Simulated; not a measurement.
# LaBi2ClO4: relaxation and properties

This session takes LaBi2ClO4 and sets out to find the equilibrium cell and compute bands, density of states and charges.

Program: an electronic-structure code. Level of theory: DFT r2SCAN+D3(BJ), scalar-relativistic, plane waves, PAW. These are calculated values, not measurements.

**What was measured.**

From “Ultra-fast Oxygen Conduction in Sill\'en Oxychlorides”, 2024, arxiv:2406.07723, for a ceramic of LaBi2ClO4 at 300 K: lattice constant a 3.9863 ± 0.0003 Å; lattice constant c 9.1063 ± 0.0009 Å.

How close the calculation comes is told below.

## (1) The starting structure

It takes space group P4/mmm (No. 123, tetragonal). Conventional cell: a = 3.989 Å, b = 3.989 Å, c = 9.333 Å, α = 90.00°, β = 90.00°, γ = 90.00°. La (site symmetry 4/mmm) has 8 O at 2.50 Å in its first shell of neighbours. Around Bi (site symmetry 4mm) lie 4 O at 2.27 Å. Around Cl (site symmetry 4/mmm) lie 8 Bi at 3.50 Å. O (site symmetry 2mm) has 2 Bi at 2.27 Å and 2 La at 2.50 Å in its first shell of neighbours.

Coordinates:

```cif
data_structure
_symmetry_space_group_name_H-M 'P 1'
_symmetry_Int_Tables_number 1
_cell_length_a 3.9889
_cell_length_b 3.9889
_cell_length_c 9.3332
_cell_angle_alpha 90.000
_cell_angle_beta 90.000
_cell_angle_gamma 90.000
_cell_volume 148.50
loop_
_atom_site_label
_atom_site_type_symbol
_atom_site_fract_x
_atom_site_fract_y
_atom_site_fract_z
_atom_site_occupancy
La1 La 0.00000 0.00000 0.00000 1
Bi1 Bi 0.50000 0.50000 0.27838 1
Bi2 Bi 0.50000 0.50000 0.72162 1
Cl1 Cl 0.00000 0.00000 0.50000 1
O1 O 0.00000 0.50000 0.16166 1
O2 O 0.00000 0.50000 0.83834 1
O3 O 0.50000 0.00000 0.16166 1
O4 O 0.50000 0.00000 0.83834 1
```

The structure comes from the Materials Project (structure only).

## (2) Quick check of gap, pressure and forces

Input file input.yaml:

```yaml
crystal:
  lattice:
    - [3.988897, 0.0, 0.0]
    - [0.0, 3.988897, 0.0]
    - [0.0, 0.0, 9.333185]
  atoms:
    - { symbol: La, position: [0.0, 0.0, 0.0] }
    - { symbol: Bi, position: [0.5, 0.5, 0.278377] }
    - { symbol: Bi, position: [0.5, 0.5, 0.721623] }
    - { symbol: Cl, position: [0.0, 0.0, 0.5] }
    - { symbol: O, position: [0.0, 0.5, 0.161656] }
    - { symbol: O, position: [0.0, 0.5, 0.838344] }
    - { symbol: O, position: [0.5, 0.0, 0.161656] }
    - { symbol: O, position: [0.5, 0.0, 0.838344] }
basis:
  ecutwfc: 500
kpoints:
  mp_grid: { grid: [4, 4, 2] }
hamiltonian:
  xc: r2scan
  dispersion: d3bj
scf:
  occupations: { method: gaussian, width: 0.1 }
output:
  forces: true
  stress: true
  eigenvalues: true
```

The run is started by

```bash
> dft run input.yaml --threads 4 --pin off --max-ram 10240MiB --backend cpu --events-out ev --progress --plain --runs-dir out
```

The log of the run, shortened:

```text
Warning: the engine holds no damping parameters fitted to this dispersion correction and functional, so the run takes those fitted to r2scan beside the three-body term, which d3bj leaves out (hamiltonian.dispersion, under Limitations)
Warning: RAYON_NUM_THREADS=4 ignored (pool sized by the plan → 4); use --threads N
[...]
Pseudopotentials: kind: paw
Pseudopotential: La, paw, valence charge 11, recommended cutoff 500 eV (meta_gga), La.paw
Pseudopotential: Bi, paw, valence charge 15, recommended cutoff 500 eV (meta_gga), Bi.paw
Pseudopotential: Cl, paw, valence charge 7, recommended cutoff 500 eV (meta_gga), Cl.paw
Pseudopotential: O, paw, valence charge 6, recommended cutoff 500 eV (meta_gga), O.paw
Functional definition: r2SCAN
[...]
Crystal: 8 atoms, lattice volume = 148.503 Å³
[...]
SCF converged after 7 iterations
Free energy (F): -34452.551050 eV
[...]
E sigma→0 (E₀):  -34452.551050 eV
Fermi energy:    8.356251 eV
[...]
--- Forces (eV/Å), atoms counted from 1 ---
  atom   1  La     0.00000000     0.00000000     0.00000000
  atom   2  Bi     0.00000000     0.00000000    -0.44223471
  atom   3  Bi     0.00000000     0.00000000     0.44223471
  atom   4  Cl    -0.00000000    -0.00000000     0.00000000
  atom   5  O      0.00000000     0.00000000     0.29488218
  atom   6  O      0.00000000     0.00000000    -0.29488218
  atom   7  O      0.00000000     0.00000000     0.29488218
  atom   8  O      0.00000000     0.00000000    -0.29488218
[...]
--- Stress (GPa, compression-positive) ---
       -3.994973       0.000000       0.000000
        0.000000      -3.994973       0.000000
        0.000000       0.000000      -3.336346
  P = ⅓ Tr σ = -3.7754 GPa (-37.754 kbar)
--- Band table (eV; the first three rows and the last of 12) ---
[...]
```

Run time: 7.8 s. Hardware: 4 threads of Intel Xeon at 2.50GHz (Skylake/Cascade Lake), shared host; peak memory 0.85 GiB.

From the probe: pressure -3.8 GPa, largest force 0.44 eV/Å, gap on this mesh 1.73 eV. The gap decides the next run's mesh: 8×8×4 points and a smearing of 0.02 eV.

[end of part 1 of 3]
